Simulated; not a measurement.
# C₂H₈ClGeNSi: single points with varied inputs, part 2 of 2

Gaussian basis; the settings change from run to run. Earlier steps stand in the parts before.

### Step 8. r2SCANh/def2-TZVP

in.yaml

```yaml
crystal:
  periodic: [false, false, false]
  atoms:
    - {symbol: C, position_ang: [-0.686746, -2.105139, -0.096199]}
    - {symbol: C, position_ang: [-0.941910, -0.841134, 0.236881]}
    - {symbol: N, position_ang: [-0.144722, 0.273489, -0.017299]}
    - {symbol: Ge, position_ang: [1.477960, 0.028438, -0.904010]}
    - {symbol: Si, position_ang: [-0.552147, 1.788975, 0.677243]}
    - {symbol: Cl, position_ang: [0.301000, 2.072409, 2.533677]}
    - {symbol: H, position_ang: [-1.404279, -2.877290, 0.142954]}
    - {symbol: H, position_ang: [0.219299, -2.414235, -0.605228]}
    - {symbol: H, position_ang: [-1.872696, -0.613444, 0.754046]}
    - {symbol: H, position_ang: [2.099741, 1.426579, -0.986255]}
    - {symbol: H, position_ang: [2.361860, -0.931262, -0.096041]}
    - {symbol: H, position_ang: [1.186498, -0.548482, -2.295812]}
    - {symbol: H, position_ang: [-2.018206, 1.839127, 0.869972]}
    - {symbol: H, position_ang: [-0.038550, 2.872869, -0.184830]}
basis:
  gaussian: {orbitals: def2-TZVP}
hamiltonian: {xc: {name: r2SCANh}}
output: {forces: true}
```

Command:

```sh
> dft run in.yaml --threads 4 --pin off --events-out ev --progress --plain --max-ram 11315MiB
```

Standard output:

```text
Functional definition: r2SCANh
  name "r2SCANh"
  cite "Bursch, Neugebauer, Ehlert & Grimme, J. Chem. Phys. 156, 134105 (2022) doi:10.1063/5.0086040"
  cite "Furness, Kaplan, Ning, Perdew & Sun, J. Phys. Chem. Lett. 11, 8208 (2020) doi:10.1021/acs.jpclett.0c02405"
  cite "Furness, Kaplan, Ning, Perdew & Sun, J. Phys. Chem. Lett. 11, 9248 (2020) doi:10.1021/acs.jpclett.0c03077"
  parent r2scan
  parameter a = 0.1
  parameter k0 = 0.174
  parameter k1 = 0.065
  parameter a1 = 4.9479
  exchange = (1 - a)*r2scan_x(k0 = k0, k1 = k1, a1 = a1) + a*exact_x
  correlation = r2scan_c
1752 factors; their error is unknown
mean field evaluation 1: about -80602.6197 eV, gradient 6.7e1 eV
mean field evaluation 2: about -80584.1724 eV, gradient 1.1e2 eV
mean field evaluation 4: about -80611.6685 eV, gradient 1.1e1 eV
mean field evaluation 8: about -80611.9845 eV, gradient 2.9e-1 eV
mean field evaluation 16: about -80612.0967 eV, gradient 6.9e-4 eV
mean field -80612.09669374 eV, -2962.4399126533 hartree, gradient 2.2e-5 eV, S^2 0.000000; 0 other end points of the search recorded, 0 dependent functions left out
the calculation of the forces begins
reference -80612.09670677 eV, -2962.4399131321 hartree; 45, 45 occupied and 218, 218 virtual orbitals, 1752 factors
Total energy: -80612.09670677 eV, -2962.4399131321 hartree
Atom 0 at    -0.686746    -2.105139    -0.096199 Å, force     0.025189    -0.116764    -0.031233 eV/Å
Atom 1 at    -0.941910    -0.841134     0.236881 Å, force    -0.083706    -0.036807     0.044198 eV/Å
Atom 2 at    -0.144722     0.273489    -0.017299 Å, force     0.044645     0.089072    -0.016548 eV/Å
Atom 3 at     1.477960     0.028438    -0.904010 Å, force     0.052927    -0.012387    -0.030479 eV/Å
Atom 4 at    -0.552147     1.788975     0.677243 Å, force    -0.032581     0.049136    -0.023091 eV/Å
Atom 5 at     0.301000     2.072409     2.533677 Å, force     0.000243     0.001572    -0.000033 eV/Å
Atom 6 at    -1.404279    -2.877290     0.142954 Å, force     0.039777     0.050677    -0.012090 eV/Å
Atom 7 at     0.219299    -2.414235    -0.605228 Å, force    -0.052396     0.022441     0.027573 eV/Å
Atom 8 at    -1.872696    -0.613444     0.754046 Å, force     0.041132    -0.004276    -0.022869 eV/Å
Atom 9 at     2.099741     1.426579    -0.986255 Å, force    -0.037269    -0.085842     0.005614 eV/Å
Atom 10 at     2.361860    -0.931262    -0.096041 Å, force    -0.050627     0.053812    -0.045250 eV/Å
Atom 11 at     1.186498    -0.548482    -2.295812 Å, force     0.016134     0.033490     0.080398 eV/Å
Atom 12 at    -2.018206     1.839127     0.869972 Å, force     0.065396     0.002244    -0.014020 eV/Å
Atom 13 at    -0.038550     2.872869    -0.184830 Å, force    -0.028864    -0.046366     0.037830 eV/Å
Dipole moment:     0.023892    -0.046151    -0.306930 e Å
```

Run time: 7.5 s. Hardware: 4 threads of Intel Xeon Platinum 8488C, shared host; peak memory 1.1 GiB.

Largest force 0.123 eV/Å, dipole 1.50 D.

### Step 9. r2SCAN50/x2c-TZVPPall

This run has coordinates scaled by 1.05, D3(BJ) with three-body dispersion, high accuracy.

in.yaml

```yaml
crystal:
  periodic: [false, false, false]
  atoms:
    - {symbol: C, position_ang: [-0.721084, -2.210396, -0.101009]}
    - {symbol: C, position_ang: [-0.989006, -0.883191, 0.248725]}
    - {symbol: N, position_ang: [-0.151959, 0.287164, -0.018164]}
    - {symbol: Ge, position_ang: [1.551858, 0.029860, -0.949211]}
    - {symbol: Si, position_ang: [-0.579755, 1.878424, 0.711105]}
    - {symbol: Cl, position_ang: [0.316050, 2.176029, 2.660361]}
    - {symbol: H, position_ang: [-1.474492, -3.021155, 0.150102]}
    - {symbol: H, position_ang: [0.230263, -2.534947, -0.635489]}
    - {symbol: H, position_ang: [-1.966331, -0.644117, 0.791749]}
    - {symbol: H, position_ang: [2.204728, 1.497908, -1.035568]}
    - {symbol: H, position_ang: [2.479953, -0.977825, -0.100843]}
    - {symbol: H, position_ang: [1.245823, -0.575906, -2.410603]}
    - {symbol: H, position_ang: [-2.119117, 1.931083, 0.913471]}
    - {symbol: H, position_ang: [-0.040477, 3.016512, -0.194071]}
basis:
  gaussian: {orbitals: x2c-TZVPPall}
hamiltonian: {xc: {name: r2SCAN50}, dispersion: d3bjatm}
accuracy: high
output: {forces: true}
```

Same command.

Standard output:

```text
Functional definition: r2SCAN50
  name "r2SCAN50"
  cite "Bursch, Neugebauer, Ehlert & Grimme, J. Chem. Phys. 156, 134105 (2022) doi:10.1063/5.0086040"
  cite "Furness, Kaplan, Ning, Perdew & Sun, J. Phys. Chem. Lett. 11, 8208 (2020) doi:10.1021/acs.jpclett.0c02405"
  cite "Furness, Kaplan, Ning, Perdew & Sun, J. Phys. Chem. Lett. 11, 9248 (2020) doi:10.1021/acs.jpclett.0c03077"
  parent r2scan
  parameter a = 0.5
  parameter k0 = 0.174
  parameter k1 = 0.065
  parameter a1 = 4.9479
  exchange = (1 - a)*r2scan_x(k0 = k0, k1 = k1, a1 = a1) + a*exact_x
  correlation = r2scan_c
5901 factors; integrals over basis functions are off by at most 3.4e-8 eV
mean field evaluation 1: about -81252.9475 eV, gradient 4.7e1 eV
mean field evaluation 2: about -81252.0744 eV, gradient 5.1e1 eV
mean field evaluation 4: about -81257.8009 eV, gradient 3.4e0 eV
mean field evaluation 8: about -81258.0273 eV, gradient 3.8e-1 eV
mean field evaluation 16: about -81258.0277 eV, gradient 3.2e-4 eV
mean field -81258.02772711 eV, -2986.1774403019 hartree, gradient 6.1e-8 eV, S^2 0.000000; 0 other end points of the search recorded, 0 dependent functions left out
the calculation of the forces begins
reference -81258.02772777 eV, -2986.1774403260 hartree; 45, 45 occupied and 292, 292 virtual orbitals, 5901 factors
Total energy: -81258.18521350 eV, -2986.1832278199 hartree
Relativity: scalar
Atom 0 at    -0.721084    -2.210396    -0.101009 Å, force    -0.327417     2.033521     0.492969 eV/Å
Atom 1 at    -0.989006    -0.883191     0.248725 Å, force     0.688912    -1.246881    -0.532342 eV/Å
Atom 2 at    -0.151959     0.287164    -0.018164 Å, force    -0.410936    -0.370086     0.476628 eV/Å
Atom 3 at     1.551858     0.029860    -0.949211 Å, force    -0.638136     0.050278     0.379785 eV/Å
Atom 4 at    -0.579755     1.878424     0.711105 Å, force     0.298722    -0.998388    -0.180165 eV/Å
Atom 5 at     0.316050     2.176029     2.660361 Å, force    -0.738290    -0.259217    -1.642118 eV/Å
Atom 6 at    -1.474492    -3.021155     0.150102 Å, force     1.299199     1.540925    -0.415628 eV/Å
Atom 7 at     0.230263    -2.534947    -0.635489 Å, force    -1.660831     0.670127     0.949261 eV/Å
Atom 8 at    -1.966331    -0.644117     0.791749 Å, force     1.764153    -0.397736    -0.977834 eV/Å
Atom 9 at     2.204728     1.497908    -1.035568 Å, force    -0.643685    -1.327274     0.101279 eV/Å
Atom 10 at     2.479953    -0.977825    -0.100843 Å, force    -0.885225     0.923409    -0.755286 eV/Å
Atom 11 at     1.245823    -0.575906    -2.410603 Å, force     0.236023     0.561927     1.356359 eV/Å
Atom 12 at    -2.119117     1.931083     0.913471 Å, force     1.479147    -0.065890    -0.145972 eV/Å
Atom 13 at    -0.040477     3.016512    -0.194071 Å, force    -0.461636    -1.114714     0.893066 eV/Å
Dipole moment:     0.016083    -0.049762    -0.406078 e Å
```

Run time: 40 s. Hardware: 4 threads of Intel Xeon Platinum 8488C, shared host; peak memory 3.9 GiB.

Largest force 2.118 eV/Å, dipole 1.97 D.

### Step 10. wPBEh/6-31G*

Set apart from the defaults: charge -1, multiplicity 2, restricted open-shell orbitals, relativity set to none.

in.yaml

```yaml
crystal:
  periodic: [false, false, false]
  atoms:
    - {symbol: C, position_ang: [-0.686746, -2.105139, -0.096199]}
    - {symbol: C, position_ang: [-0.941910, -0.841134, 0.236881]}
    - {symbol: N, position_ang: [-0.144722, 0.273489, -0.017299]}
    - {symbol: Ge, position_ang: [1.477960, 0.028438, -0.904010]}
    - {symbol: Si, position_ang: [-0.552147, 1.788975, 0.677243]}
    - {symbol: Cl, position_ang: [0.301000, 2.072409, 2.533677]}
    - {symbol: H, position_ang: [-1.404279, -2.877290, 0.142954]}
    - {symbol: H, position_ang: [0.219299, -2.414235, -0.605228]}
    - {symbol: H, position_ang: [-1.872696, -0.613444, 0.754046]}
    - {symbol: H, position_ang: [2.099741, 1.426579, -0.986255]}
    - {symbol: H, position_ang: [2.361860, -0.931262, -0.096041]}
    - {symbol: H, position_ang: [1.186498, -0.548482, -2.295812]}
    - {symbol: H, position_ang: [-2.018206, 1.839127, 0.869972]}
    - {symbol: H, position_ang: [-0.038550, 2.872869, -0.184830]}
basis:
  gaussian: {orbitals: "6-31G*"}
total_charge: -1
magnetization: {spin_polarized: false, initial_magnetization: 1}
hamiltonian: {xc: {name: wPBEh}, pseudopotentials: {relativity: none}}
```

Launched as before.

Standard output:

```text
Functional definition: wPBEh
  name "wPBEh"
  cite "Heyd, Scuseria & Ernzerhof, J. Chem. Phys. 118, 8207 (2003) doi:10.1063/1.1564060"
  cite "Krukau, Vydrov, Izmaylov & Scuseria, J. Chem. Phys. 125, 224106 (2006) doi:10.1063/1.2404663"
  cite "Heyd & Scuseria, J. Chem. Phys. 120, 7274 (2004) doi:10.1063/1.1668634"
  cite "Ernzerhof & Perdew, J. Chem. Phys. 109, 3313 (1998) doi:10.1063/1.476928"
  cite "Perdew, Burke & Ernzerhof, Phys. Rev. Lett. 77, 3865 (1996) doi:10.1103/PhysRevLett.77.3865"
  parent pbe
  parameter a = 0.25
  parameter omega = 0.11/bohr
  exchange = wpbe_x - a*pbe_x_sr(omega) + a*exact_x_sr(omega)
  correlation = pbe_c
1321 factors; integrals over basis functions are off by at most 1.1e-3 eV
148 factors; integrals over basis functions are off by at most 2.8e-7 eV
mean field evaluation 1: about -80578.3246 eV, gradient 5.1e1 eV
mean field evaluation 2: about -80578.5588 eV, gradient 5.1e1 eV
mean field evaluation 4: about -80584.8889 eV, gradient 1.6e1 eV
mean field evaluation 8: about -80585.7552 eV, gradient 2.1e0 eV
mean field evaluation 16: about -80585.7884 eV, gradient 4.8e-2 eV
mean field evaluation 32: about -80585.7885 eV, gradient 3.2e-6 eV
mean field evaluation 64: about -80585.4949 eV, gradient 1.4e0 eV
mean field evaluation 96: about -80584.8109 eV, gradient 2.5e0 eV
mean field -80585.78845740 eV, -2961.4731028001 hartree, gradient 3.2e-6 eV, S^2 0.750000; 9 other end points of the search recorded, 0 dependent functions left out
reference -80585.78850684 eV, -2961.4731046171 hartree; 46, 45 occupied and 88, 89 virtual orbitals, 1321 factors
Total energy: -80585.78850684 eV, -2961.4731046171 hartree
```

It took 12 s on 4 threads of Intel Xeon Platinum 8488C, shared host; peak memory 0.7 GiB.

### Step 11. The runs in one table

| level | charge | multiplicity | geometry | functions | energy (eV) | time |
| --- | --- | --- | --- | --- | --- | --- |
| B3LYP5/def2-TZVPD | 0 | 1 | relaxed | 326 | -80609.281 | 6 s |
| rPW86-PBE/6-31G | 0 | 1 | relaxed | 98 | -80649.206 | 1.8 s |
| B97/def2-SVP | 0 | 1 | shaken | 150 | -81104.354 | 4.4 s |
| CCSD/STO-3G | 1 | 2 | shaken | 59 | -79600.265 | 2.2 s |
| PBE0-DH/def2-mTZVPP | 0 | 1 | relaxed | 192 | -80592.750 | 4.1 s |
| B2PLYP/def2-TZVPP | 0 | 1 | shaken | 337 | -80596.120 | 25 s |
| r2SCANh/def2-TZVP | 0 | 1 | relaxed | 263 | -80612.097 | 7.5 s |
| r2SCAN50/x2c-TZVPPall | 0 | 1 | scaled | 337 | -81258.185 | 40 s |
| wPBEh/6-31G* | -1 | 2 | relaxed | 134 | -80585.789 | 12 s |

### Step 12. What came out

This closing draws on all 2 parts.

```
                                         quantity                        value
                                             runs                            9
                                         quickest       rPW86-PBE/6-31G, 1.8 s
                                          slowest  r2SCAN50/x2c-TZVPPall, 40 s
spread of total energies, same state and geometry                      56.5 eV
                  dipole, same state and geometry               1.50 to 1.55 D
```

**Reading.** r2SCAN50/x2c-TZVPPall took 23 times as long as rPW86-PBE/6-31G. The jobs differ in tasks and options as well as level. The totals spread over 56 eV; they can't be compared across methods or bases. At the PBE0-D4/def2-TZVP geometry and in the same state, the sound runs without point charges leave forces up to 0.37 eV/Å (B3LYP5/def2-TZVPD), against 24.7 eV/Å where the atoms were moved.
